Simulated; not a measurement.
# MoRu4: further runs on a relaxed guess, part 2 of 2

The task, for MoRu4: see whether it has a gap, which orbitals make up the states near it and how charge is shared, tighten the relaxation and compute its phonons.

DFT PBE, scalar-relativistic, plane waves, PAW. The steps go on from the part before.

## Step 3: Tight relaxation for the response runs, on the response runs' mesh and smearing

File input.yaml:

```yaml
crystal:
  lattice:
    - [2.7407129404, 0.0, 0.0]
    - [-1.3703564702, 2.3735270308, 0.0]
    - [0.0, 0.0, 21.794569562]
  atoms:
    - { symbol: Mo, position: [0.6666666667, 0.3333333333, 0.7989089573] }
    - { symbol: Mo, position: [0.6666666667, 0.3333333333, 0.2010910427] }
    - { symbol: Ru, position: [0.3333333333, 0.6666666667, 0.6965582037] }
    - { symbol: Ru, position: [0.3333333333, 0.6666666667, 0.9017664155] }
    - { symbol: Ru, position: [0.3333333333, 0.6666666667, 0.0982335845] }
    - { symbol: Ru, position: [0.3333333333, 0.6666666667, 0.3034417963] }
    - { symbol: Ru, position: [0.3333333333, 0.6666666667, 0.5] }
    - { symbol: Ru, position: [0.6666666667, 0.3333333333, 0.0] }
    - { symbol: Ru, position: [0.6666666667, 0.3333333333, 0.4023048969] }
    - { symbol: Ru, position: [0.6666666667, 0.3333333333, 0.5976951031] }
basis:
  ecutwfc: 420
kpoints:
  mp_grid: { grid: [18, 18, 2] }
hamiltonian:
  xc: pbe
scf:
  occupations: { method: fermi_dirac, width: 0.15 }
output:
  forces: true
  stress: true
  eigenvalues: true
relax:
  adjacent_minimum: "off"
  f_tol: 0.001
  max_steps: 60
  cell: { stress_tol: 0.01 }
```

Started as:

```
$ dft run input.yaml --threads 4 --pin off --max-ram 8192MiB --backend cpu --events-out ev --progress --plain --runs-dir out
```

Standard output:

```text
Warning: RAYON_NUM_THREADS=4 ignored (pool sized by the plan → 4); use --threads N
band count auto-derived: 97 (N_el = 156.0; filled up to band 78; 94 by the electrons, moments and atoms)
Engine: dft, x86_64-unknown-linux-gnu
Pseudopotentials: kind: paw
Pseudopotential: Mo, paw, valence charge 14, recommended cutoff 420 eV (normal), Mo.paw
Pseudopotential: Ru, paw, valence charge 16, recommended cutoff 420 eV (normal), Ru.paw
Functional definition: PBE
  parameter kappa = 0.804
  parameter beta = 0.06672455060314922
  exchange = pbe_x(kappa = kappa, mu = beta*pi^2/3)
  correlation = pbe_c(beta = beta)
Crystal: 10 atoms, lattice volume = 141.777 Å³
Basis set: ecut = 420 eV, 2791 PW (Γ), exchange–correlation on 40×40×300 points (8 copies of the dense FFT grid, shifted against one another)
Bands: 97, of which v1, the nominal top of the filled ones, is band 78 counted from 1 (77 counted from 0)
Symmetry: 12 space group operations
Space group: P-6m2 (ITA 187), of the structure as read, at distance tolerance 5.2e-5 Å
k-points: 74 of 648 (time reversal used)
Non-local potential: Mo, projectors of the file, l = 0: 3, l = 1: 2, l = 2: 2, l = 3: 1
Non-local potential: Ru, projectors of the file, l = 0: 3, l = 1: 2, l = 2: 2, l = 3: 1
PAW form: soft (Blöchl's): semilocal exchange-correlation on the pseudo side does not see the compensation charge
PAW one-centre angular grid: Mo, 590 points (default); XC on 64 Gauss nodes
PAW one-centre angular grid: Ru, 590 points (default); XC on 64 Gauss nodes
Initial density: superposition of atomic densities (neutral atoms: chi_scale 0, normalization atom), corrected by the library's trained network
Initial wavefunctions: pseudopotential atomic-orbital guess
Functional: x = pbe(κ = 0.804, μ = 0.2195149727645171), c = pbe(β = 0.06672455060314922)
SCF iter   1: F=—  HF=-56941.563376 eV  |F-HF|=—  |Δ(HF+E_count)|=         —  Δρ=9.03e-3  dr2=1.04e0  ethr=1.77e-3  ⟨swp⟩=4.9  Hψ=21851  notcnv=0  defer=12
preconditioner: auto → Kerker (q_TF=auto, 2.772 Å⁻¹)  [metal: Δε(μ)=0.003 eV  Ē_g=5.161 eV  σ=0.150 eV  W_gap=0.00  n_scr=48 (ndim 8)  ℏωp=27.2 eV  f_vac=0.000  D(μ)=9.66/eV (n_scr^D=126)]
SCF iter   2: F=—  HF=-56941.565714 eV  |F-HF|=—  |Δ(HF+E_count)|=   2.34e-3  Δρ=5.07e-3  dr2=4.02e-1  ethr=6.65e-4  ⟨swp⟩=1.0  Hψ=8288  notcnv=0  defer=12
SCF iter   3: F=—  HF=-56941.563459 eV  |F-HF|=—  |Δ(HF+E_count)|=   2.26e-3  Δρ=6.67e-4  dr2=1.53e-2  ethr=2.58e-4  ⟨swp⟩=1.0  Hψ=7141  notcnv=0  defer=12
SCF iter   4: F=—  HF=-56941.563225 eV  |F-HF|=—  |Δ(HF+E_count)|=   2.34e-4  Δρ=2.45e-4  dr2=1.28e-3  ethr=9.78e-6  ⟨swp⟩=1.0  Hψ=7141  notcnv=0  defer=12
SCF iter   5: F=—  HF=-56941.563223 eV  |F-HF|=—  |Δ(HF+E_count)|=   2.53e-6  Δρ=7.74e-5  dr2=2.63e-5  ethr=8.19e-7  ⟨swp⟩=1.0  Hψ=7141  notcnv=0  defer=12
SCF iter   6: F=—  HF=-56941.563227 eV  |F-HF|=—  |Δ(HF+E_count)|=   4.60e-6  Δρ=2.25e-5  dr2=2.88e-6  ethr=1.68e-8  ⟨swp⟩=2.1  Hψ=11831  notcnv=0  defer=12
SCF iter   7: F=—  HF=-56941.563227 eV  |F-HF|=—  |Δ(HF+E_count)|=   1.08e-7  Δρ=5.12e-6  dr2=1.55e-7  ethr=1.85e-9  ⟨swp⟩=1.0  Hψ=7144  notcnv=0  defer=12
SCF iter   8: F=-56941.563227 eV  HF=-56941.563227 eV  |F-HF|=1.35e-8  |Δ(HF+E_count)|=   1.87e-9  Δρ=1.23e-6  dr2=1.46e-8  ethr=6.41e-11  ⟨swp⟩=4.5  Hψ=19859  notcnv=0
SCF 1 converged in 8 iterations: F = -56941.563227 eV  dr2 = 1.46e-8
relax step   1: F+E_penalty+E_count = -56941.56322735 eV  Δ(F+E_penalty+E_count) = +0.000e0 eV  max|allowed force component| = 2.648e-2 eV/Å  Δτ_max = 0.0000 Å  P = +0.452 GPa  Ω = 141.777 Å³  (8 SCF iters, dr2 threshold 1.00e-7 eV, accepted)
[... 13 lines left out ...]
relax step   2: F+E_penalty+E_count = -56941.56287126 eV  Δ(F+E_penalty+E_count) = +3.561e-4 eV  max|allowed force component| = 4.767e-3 eV/Å  Δτ_max = 0.0023 Å  P = -0.596 GPa  Ω = 142.284 Å³  energy of the carried Pulay correction = -2.015e-4 eV  (6 SCF iters, dr2 threshold 5.54e-7 eV, rejected (line search))
[... 13 lines left out ...]
relax step   3: F+E_penalty+E_count = -56941.56352881 eV  Δ(F+E_penalty+E_count) = -3.015e-4 eV  max|allowed force component| = 3.747e-3 eV/Å  Δτ_max = 0.0018 Å  P = -0.011 GPa  Ω = 141.998 Å³  energy of the carried Pulay correction = -8.796e-5 eV  (9 SCF iters, accepted)
[... 11 lines left out ...]
relax step   4: F+E_penalty+E_count = -56941.56353225 eV  Δ(F+E_penalty+E_count) = -3.436e-6 eV  max|allowed force component| = 1.693e-3 eV/Å  Δτ_max = 0.0002 Å  P = -0.004 GPa  Ω = 141.995 Å³  energy of the carried Pulay correction = -8.666e-5 eV  (6 SCF iters, dr2 threshold 8.78e-10 eV, accepted)
[... 10 lines left out ...]
relax step   5: F+E_penalty+E_count = -56941.56353346 eV  Δ(F+E_penalty+E_count) = -1.214e-6 eV  max|allowed force component| = 2.133e-4 eV/Å  Δτ_max = 0.0001 Å  P = -0.000 GPa  Ω = 141.993 Å³  energy of the carried Pulay correction = -8.582e-5 eV  (6 SCF iters, dr2 threshold 1.79e-10 eV, accepted)
[... 17 lines left out ...]
relax step   6: F+E_penalty+E_count = -56941.56361279 eV  Δ(F+E_penalty+E_count) = -7.933e-5 eV  max|allowed force component| = 2.133e-4 eV/Å  Δτ_max = 0.0000 Å  P = -0.001 GPa  Ω = 141.993 Å³  stress off target by 2.13e-3 GPa  SCF on the basis re-selected at this cell (its energy is not comparable with the rows above)  (9 SCF iters)
basis re-selected at this cell: Δ(F+E_penalty+E_count) = -7.933e-5 eV, ΔP = -0.001 GPa vs the last step (what re-selecting the basis moved, of the pressure what is left beyond the Pulay correction that the steps carried, after the strain that the cell walked since its last selection, with what the two solves' SCF thresholds leave and, on support functions, any second-order correction that the steps lacked; it is no measure of the basis error at this ecutwfc). This SCF's stress stands 2.13e-3 GPa from its target on what of the cell is left free (relax.cell.stress_tol is 1.00e-2 GPa) and its largest allowed force component is 2.13e-4 eV/Å (relax.f_tol is 1.00e-3 eV/Å): within both
SCF converged after 9 iterations
Free energy (F): -56941.563613 eV
Harris-Foulkes:  -56941.563613 eV  (|F-HF|=0.00e0)
Internal energy: -56940.850495 eV  (E = F + TS)
E sigma→0 (E₀):  -56941.207054 eV
Entropy (-TS):   -0.713118 eV (-71.312 meV/atom)
Fermi energy:    22.411659 eV
--- Per-component energies (eV) ---
  E_band       = -606.248370
  E_kinetic    = 4994.121733
  E_local      = -12289.921076  (includes V_loc(G=0)·N_el)
  E_nonlocal   = 3030.212199
  E_hartree    = 4045.888436
  E_xc         = -1890.815861
  E_vxc        = -2371.091096  (∫ρ·V_xc dr)
  E_paw        = -34088.403364  (= ΣΔE_a)
  E_vpaw       = -2061.345619  (= ΣTr[D̂ρ^β])
  E_aug_tail   = -0.001383  (compensation charges beyond the density's cutoff)
  E_ewald      = -20741.931178
  E_smearing   = -0.713118  (= −TS)
  E_closure    = 0.000000  (closes the sum)
  Σ components = -56941.563613   (vs F -56941.563613, Δ=0.00e0)
--- Forces (eV/Å), atoms counted from 1 ---
  atom   1  Mo    -0.00000000    -0.00000000     0.00021331
  atom   2  Mo    -0.00000000    -0.00000000    -0.00021331
  atom   3  Ru     0.00000000     0.00000000    -0.00015685
  atom   4  Ru     0.00000000     0.00000000    -0.00012659
  atom   5  Ru     0.00000000     0.00000000     0.00012659
  atom   6  Ru     0.00000000     0.00000000     0.00015685
  atom   7  Ru     0.00000000     0.00000000     0.00000000
  atom   8  Ru    -0.00000000    -0.00000000    -0.00000000
  atom   9  Ru    -0.00000000    -0.00000000    -0.00006237
  atom  10  Ru    -0.00000000    -0.00000000     0.00006237
  max |Σ_I F_I| component: 2.78e-17 eV/Å
--- Stress (GPa, compression-positive) ---
       -0.002129      -0.000000      -0.000000
       -0.000000      -0.002129       0.000000
       -0.000000       0.000000       0.001991
  P = ⅓ Tr σ = -0.0008 GPa (-0.008 kbar)
--- Band table (eV; the first three rows and the last of 74) ---
  k-point 0: bands = ["-50.6676", "-50.5710", "-50.5683", "-50.5192", "-50.3488", "-50.3278", "-50.3192", "-50.3185", "-38.3777", "-38.3777", "-21.0496", "-20.8519", "-20.7418", "-20.4483", "-20.3641", "-20.2695", "-20.2695", "-20.1875", "-20.1875", "-20.1849", "-20.1849", "-20.1675", "-20.1409", "-20.1409", "-20.0673", "-20.0559", "-19.9794", "-19.9794", "-19.9625", "-19.9625", "-19.9555", "-19.9555", "-19.9550", "-19.9550", "-12.5039", "-12.5038", "-11.7156", "-11.7156", "-11.7156", "-11.7156", "14.7664", "15.1209", "15.3643", "16.2645", "16.2826", "16.4932", "16.6934", "16.7881", "17.1414", "17.1503", "19.7037", "19.7037", "19.7370", "19.7370", "19.8098", "19.8588", "19.8588", "19.8987", "20.0114", "20.0114", "20.0422", "20.0422", "20.0534", "20.2387", "20.2387", "20.3353", "20.3903", "20.4335", "20.4335", "20.4801", "20.4801", "20.7703", "20.8914", "21.2432", "21.2432", "21.3854", "21.3854", "21.5073", "21.5073", "21.9397", "21.9397", "22.1142", "22.1142", "22.5766", "22.6967", "22.9116", "22.9116", "22.9119", "22.9119", "23.4870", "23.4870", "23.5602", "23.5602", "23.7198", "23.7198", "23.8470", "25.2626"]
[... 3 lines left out ...]
--- Relaxed structure (5 steps of the walk, 4 accepted, 1 SCFs on fresh bases) ---
  F+E_penalty+E_count = -56941.56361279 eV   max|allowed force component| = 2.133e-4 eV/Å   (the final SCF, on the basis selected at the relaxed cell)
  cell:  # Å, volume = 141.9927 Å³
    - [2.742198736626966, 0.0, 0.0]
    - [-1.371099368313483, 2.374813768144546, 0.0]
    - [0.0, 0.0, 21.804067088533422]
  atoms:
    - { symbol: Mo, position: [0.6666666666666667, 0.3333333333333333, 0.7989247506307576] }
    - { symbol: Mo, position: [0.6666666666666667, 0.3333333333333333, 0.20107524936924262] }
    - { symbol: Ru, position: [0.3333333333333334, 0.6666666666666669, 0.6966501165593396] }
    - { symbol: Ru, position: [0.3333333333333334, 0.6666666666666669, 0.9016840804544412] }
    - { symbol: Ru, position: [0.3333333333333334, 0.6666666666666669, 0.09831591954555907] }
    - { symbol: Ru, position: [0.3333333333333334, 0.6666666666666669, 0.30334988344066055] }
    - { symbol: Ru, position: [0.3333333333333334, 0.6666666666666669, 0.5000000000000001] }
    - { symbol: Ru, position: [0.6666666666666667, 0.3333333333333333, -3.730982743434869e-21] }
    - { symbol: Ru, position: [0.6666666666666667, 0.3333333333333333, 0.4022921752060291] }
    - { symbol: Ru, position: [0.6666666666666667, 0.3333333333333333, 0.597707824793971] }
```

It took 4.1 min on 4 threads of Intel Xeon at 2.50GHz (Skylake/Cascade Lake), shared host; peak memory 1.1 GiB.

The steps of the relaxation:

| step | energy from step 1 (eV/cell) | largest force component (eV/Å) | pressure (GPa) | volume (Å³) |
| --- | --- | --- | --- | --- |
| 1 | 0.0000 | 0.0265 | 0.45 | 141.78 |
| 2 | 0.0004 | 0.0048 | -0.60 | 142.28 |
| 3 | -0.0003 | 0.0037 | -0.01 | 142.00 |
| 4 | -0.0003 | 0.0017 | 0.00 | 141.99 |
| 5 | -0.0003 | 0.0002 | 0.00 | 141.99 |
| 6 | -0.0004 | 0.0002 | 0.00 | 141.99 |

Step 1 is the start. Step 6 repeats the geometry before it on a plane-wave basis chosen anew for that cell, so its energy need not be comparable with the rows above. Step 2 was tried and not accepted.

|  | before | after | change |
| --- | --- | --- | --- |
| a (Å) | 2.741 | 2.742 | +0.1 % |
| b (Å) | 2.741 | 2.742 | +0.1 % |
| c (Å) | 21.795 | 21.804 | 0.0 % |
| volume (Å³/atom) | 14.18 | 14.20 | +0.2 % |
| shortest distance (Å) | 2.653 | 2.654 | +0.1 % |
| space group (0.01 Å) | P-6m2 | P-6m2 | same |

Forces and stress were held to the start's 12 operations: a distortion of lower symmetry was not tested.

## Step 4: Changed: mp_grid.grid [22, 22, 2], occupations.method gaussian, occupations.width 0.005

File input.yaml:

```yaml
crystal:
  lattice:
    - [2.7421987366, 0.0, 0.0]
    - [-1.3710993683, 2.3748137681, 0.0]
    - [0.0, 0.0, 21.8040670885]
  atoms:
    - { symbol: Mo, position: [0.6666666667, 0.3333333333, 0.7989247506] }
    - { symbol: Mo, position: [0.6666666667, 0.3333333333, 0.2010752494] }
    - { symbol: Ru, position: [0.3333333333, 0.6666666667, 0.6966501166] }
    - { symbol: Ru, position: [0.3333333333, 0.6666666667, 0.9016840805] }
    - { symbol: Ru, position: [0.3333333333, 0.6666666667, 0.0983159195] }
    - { symbol: Ru, position: [0.3333333333, 0.6666666667, 0.3033498834] }
    - { symbol: Ru, position: [0.3333333333, 0.6666666667, 0.5] }
    - { symbol: Ru, position: [0.6666666667, 0.3333333333, 0.0] }
    - { symbol: Ru, position: [0.6666666667, 0.3333333333, 0.4022921752] }
    - { symbol: Ru, position: [0.6666666667, 0.3333333333, 0.5977078248] }
basis:
  ecutwfc: 420
kpoints:
  mp_grid: { grid: [22, 22, 2] }
hamiltonian:
  xc: pbe
scf:
  occupations: { method: gaussian, width: 0.005 }
output:
  forces: true
  eigenvalues: true
  stress: true
```

Started as:

```
$ dft run input.yaml --threads 4 --pin off --max-ram 8192MiB --backend cpu --events-out ev --progress --plain --runs-dir out
```

Standard output (excerpt; [...] marks lines left out):

```text
Warning: RAYON_NUM_THREADS=4 ignored (pool sized by the plan → 4); use --threads N
[...]
Pseudopotentials: kind: paw
Pseudopotential: Mo, paw, valence charge 14, recommended cutoff 420 eV (normal), Mo.paw
Pseudopotential: Ru, paw, valence charge 16, recommended cutoff 420 eV (normal), Ru.paw
Functional definition: PBE
[...]
Crystal: 10 atoms, lattice volume = 141.993 Å³
Basis set: ecut = 420 eV, 2791 PW (Γ), exchange–correlation on 40×40×300 points (8 copies of the dense FFT grid, shifted against one another)
Bands: 94, of which v1, the nominal top of the filled ones, is band 78 counted from 1 (77 counted from 0)
Symmetry: 12 space group operations
Space group: P-6m2 (ITA 187), of the structure as read, at distance tolerance 5.2e-5 Å
k-points: 104 of 968 (time reversal used)
[...]
SCF converged after 8 iterations
Free energy (F): -56941.199966 eV
[...]
E sigma→0 (E₀):  -56941.199889 eV
Entropy (-TS):   -0.000155 eV (-0.015 meV/atom)
Fermi energy:    22.397285 eV
[...]
--- Forces (eV/Å), atoms counted from 1 ---
  atom   1  Mo    -0.00000000    -0.00000000     0.02640695
  atom   2  Mo    -0.00000000    -0.00000000    -0.02640695
  atom   3  Ru     0.00000000     0.00000000    -0.02240699
  atom   4  Ru     0.00000000     0.00000000    -0.01617515
  atom   5  Ru     0.00000000     0.00000000     0.01617515
  atom   6  Ru     0.00000000     0.00000000     0.02240699
  atom   7  Ru     0.00000000     0.00000000     0.00000000
  atom   8  Ru    -0.00000000    -0.00000000     0.00000000
[...]
--- Stress (GPa, compression-positive) ---
       -0.555254      -0.000000      -0.000000
       -0.000000      -0.555254       0.000000
       -0.000000       0.000000      -0.605373
  P = ⅓ Tr σ = -0.5720 GPa (-5.720 kbar)
--- Band table (eV; the first three rows and the last of 104) ---
[...]
```

Run time: 47 s. Hardware: 4 threads of Intel Xeon at 2.50GHz (Skylake/Cascade Lake), shared host; peak memory 1.3 GiB.

```tsv
run	ending	energy change	pressure (GPa)	gap (eV)	force (eV/Å)	cycles	time
step 3	converged	0	0.0	0.00	0.00	44	4.1 min
variant	converged	+0.7 meV/atom (σ→0)	-0.6	0.00	0.03	8	47 s
```

Changing the k-point mesh and smearing moves the energy by +0.7 meV/atom (σ→0 values), and the pressure goes from 0.0 to -0.6 GPa and the largest force goes from 0.00 to 0.03 eV/Å. More than one kind of setting changed, and this run alone doesn't tell their shares apart.

## Step 5: Linear response at Γ

File input.yaml:

```yaml
crystal:
  lattice:
    - [2.7421987366, 0.0, 0.0]
    - [-1.3710993683, 2.3748137681, 0.0]
    - [0.0, 0.0, 21.8040670885]
  atoms:
    - { symbol: Mo, position: [0.6666666667, 0.3333333333, 0.7989247506] }
    - { symbol: Mo, position: [0.6666666667, 0.3333333333, 0.2010752494] }
    - { symbol: Ru, position: [0.3333333333, 0.6666666667, 0.6966501166] }
    - { symbol: Ru, position: [0.3333333333, 0.6666666667, 0.9016840805] }
    - { symbol: Ru, position: [0.3333333333, 0.6666666667, 0.0983159195] }
    - { symbol: Ru, position: [0.3333333333, 0.6666666667, 0.3033498834] }
    - { symbol: Ru, position: [0.3333333333, 0.6666666667, 0.5] }
    - { symbol: Ru, position: [0.6666666667, 0.3333333333, 0.0] }
    - { symbol: Ru, position: [0.6666666667, 0.3333333333, 0.4022921752] }
    - { symbol: Ru, position: [0.6666666667, 0.3333333333, 0.5977078248] }
basis:
  ecutwfc: 420
kpoints:
  mp_grid: { grid: [18, 18, 2] }
hamiltonian:
  xc: pbe
scf:
  occupations: { method: fermi_dirac, width: 0.15 }
output:
  eigenvalues: true
phonons:
  method: dfpt
  eigenvectors: true
```

Started as:

```
$ dft run input.yaml --threads 4 --pin off --max-ram 8192MiB --backend cpu --events-out ev --progress --plain --runs-dir out
```

Standard output:

```text
Warning: RAYON_NUM_THREADS=4 ignored (pool sized by the plan → 4); use --threads N
band count auto-derived: 97 (N_el = 156.0; filled up to band 78; 94 by the electrons, moments and atoms)
Engine: dft, x86_64-unknown-linux-gnu
Pseudopotentials: kind: paw
Pseudopotential: Mo, paw, valence charge 14, recommended cutoff 420 eV (normal), Mo.paw
Pseudopotential: Ru, paw, valence charge 16, recommended cutoff 420 eV (normal), Ru.paw
Functional definition: PBE
  parameter kappa = 0.804
  parameter beta = 0.06672455060314922
  exchange = pbe_x(kappa = kappa, mu = beta*pi^2/3)
  correlation = pbe_c(beta = beta)
Crystal: 10 atoms, lattice volume = 141.993 Å³
Basis set: ecut = 420 eV, 2791 PW (Γ), exchange–correlation on 40×40×300 points (8 copies of the dense FFT grid, shifted against one another)
Bands: 97, of which v1, the nominal top of the filled ones, is band 78 counted from 1 (77 counted from 0)
Symmetry: 12 space group operations
k-points: 182 of 648 (irreducible under 2 space group operations, time reversal used)
Non-local potential: Mo, projectors of the file, l = 0: 3, l = 1: 2, l = 2: 2, l = 3: 1
Non-local potential: Ru, projectors of the file, l = 0: 3, l = 1: 2, l = 2: 2, l = 3: 1
PAW form: soft (Blöchl's): semilocal exchange-correlation on the pseudo side does not see the compensation charge
PAW one-centre angular grid: Mo, 590 points (default); XC on 64 Gauss nodes
PAW one-centre angular grid: Ru, 590 points (default); XC on 64 Gauss nodes
Initial density: superposition of atomic densities (neutral atoms: chi_scale 0, normalization atom), corrected by the library's trained network
Initial wavefunctions: pseudopotential atomic-orbital guess
Functional: x = pbe(κ = 0.804, μ = 0.2195149727645171), c = pbe(β = 0.06672455060314922)
SCF iter   1: F=—  HF=-56941.563905 eV  |F-HF|=—  |Δ(HF+E_count)|=         —  Δρ=9.02e-3  dr2=1.04e0  ethr=1.77e-3  ⟨swp⟩=5.0  Hψ=54048  notcnv=0  defer=32
preconditioner: auto → Kerker (q_TF=auto, 2.771 Å⁻¹)  [metal: Δε(μ)=0.001 eV  Ē_g=5.151 eV  σ=0.150 eV  W_gap=0.00  n_scr=48 (ndim 8)  ℏωp=27.2 eV  f_vac=0.000  D(μ)=9.69/eV (n_scr^D=126)]
SCF iter   2: F=—  HF=-56941.566133 eV  |F-HF|=—  |Δ(HF+E_count)|=   2.23e-3  Δρ=5.06e-3  dr2=4.05e-1  ethr=6.69e-4  ⟨swp⟩=1.0  Hψ=20384  notcnv=0  defer=32
SCF iter   3: F=—  HF=-56941.563847 eV  |F-HF|=—  |Δ(HF+E_count)|=   2.29e-3  Δρ=6.66e-4  dr2=1.53e-2  ethr=2.59e-4  ⟨swp⟩=1.0  Hψ=17568  notcnv=0  defer=32
SCF iter   4: F=—  HF=-56941.563609 eV  |F-HF|=—  |Δ(HF+E_count)|=   2.38e-4  Δρ=2.45e-4  dr2=1.27e-3  ethr=9.82e-6  ⟨swp⟩=1.0  Hψ=17569  notcnv=0  defer=32
SCF iter   5: F=—  HF=-56941.563607 eV  |F-HF|=—  |Δ(HF+E_count)|=   2.26e-6  Δρ=7.72e-5  dr2=2.50e-5  ethr=8.16e-7  ⟨swp⟩=1.0  Hψ=17568  notcnv=0  defer=32
SCF iter   6: F=—  HF=-56941.563608 eV  |F-HF|=—  |Δ(HF+E_count)|=   1.39e-6  Δρ=2.23e-5  dr2=2.88e-6  ethr=1.60e-8  ⟨swp⟩=2.0  Hψ=29627  notcnv=0  defer=32
SCF iter   7: F=—  HF=-56941.563613 eV  |F-HF|=—  |Δ(HF+E_count)|=   4.61e-6  Δρ=5.11e-6  dr2=1.59e-7  ethr=1.85e-9  ⟨swp⟩=1.0  Hψ=17601  notcnv=0  defer=33
SCF iter   8: F=—  HF=-56941.563613 eV  |F-HF|=—  |Δ(HF+E_count)|=   2.02e-9  Δρ=1.19e-6  dr2=1.49e-8  ethr=1.02e-10  ⟨swp⟩=1.1  Hψ=17587  notcnv=0  defer=33
SCF iter   9: F=—  HF=-56941.563613 eV  |F-HF|=—  |Δ(HF+E_count)|=  1.46e-11  Δρ=2.61e-7  dr2=4.20e-10  ethr=9.53e-12  ⟨swp⟩=1.1  Hψ=17580  notcnv=0  defer=33
SCF iter  10: F=—  HF=-56941.563613 eV  |F-HF|=—  |Δ(HF+E_count)|=  2.91e-11  Δρ=7.09e-8  dr2=1.90e-11  ethr=1.00e-12  ⟨swp⟩=1.0  Hψ=17575  notcnv=0  defer=33
SCF iter  11: F=-56941.563613 eV  HF=-56941.563613 eV  |F-HF|=1.46e-11  |Δ(HF+E_count)|=  2.91e-11  Δρ=1.81e-8  dr2=1.77e-12  ethr=1.00e-12  ⟨swp⟩=6.2  Hψ=66333  notcnv=0
SCF 1 converged in 11 iterations: F = -56941.563613 eV  dr2 = 1.77e-12
DFPT response loops at Γ: preconditioner auto → Kerker (q_TF=auto, 2.771 Å⁻¹) (partly filled bands, converged f_vac=0.000); β = 1.00, the filter's whole step (`scf.mixing.beta` (0.50) is not read by the response loops under this deck's `scf.mixing.preconditioner`; to damp them name `kerker` or `kerker_dos`, under which they read `scf.mixing.beta`, and type it under 1.00, their step now; both keys bind the ground state too); Broyden in place of MSR1
the response loops of the zone centre start from zero, take more passes and end by a threshold: the memory limit or budget leaves too little room for the subspace of the ground state's own states beside the solves, or none could be made (phonons.method)
```

It took 64 min on 4 threads of Intel Xeon at 2.50GHz (Skylake/Cascade Lake), shared host.

It was stopped at the time limit.

## Step 6: Results

This closing draws on all 2 parts.

| quantity | value |
| --- | --- |
| gap | none (metal) |
| states at the Fermi level | 9.93 per eV per cell |
| Bader charges | Mo +0.41, Ru -0.20 to +0.01 e |

There is no gap at this level. Of the projected weight within 0.25 eV of the Fermi level, the largest part is Ru 4d (75 %). Bader charges go up to 0.4 e.
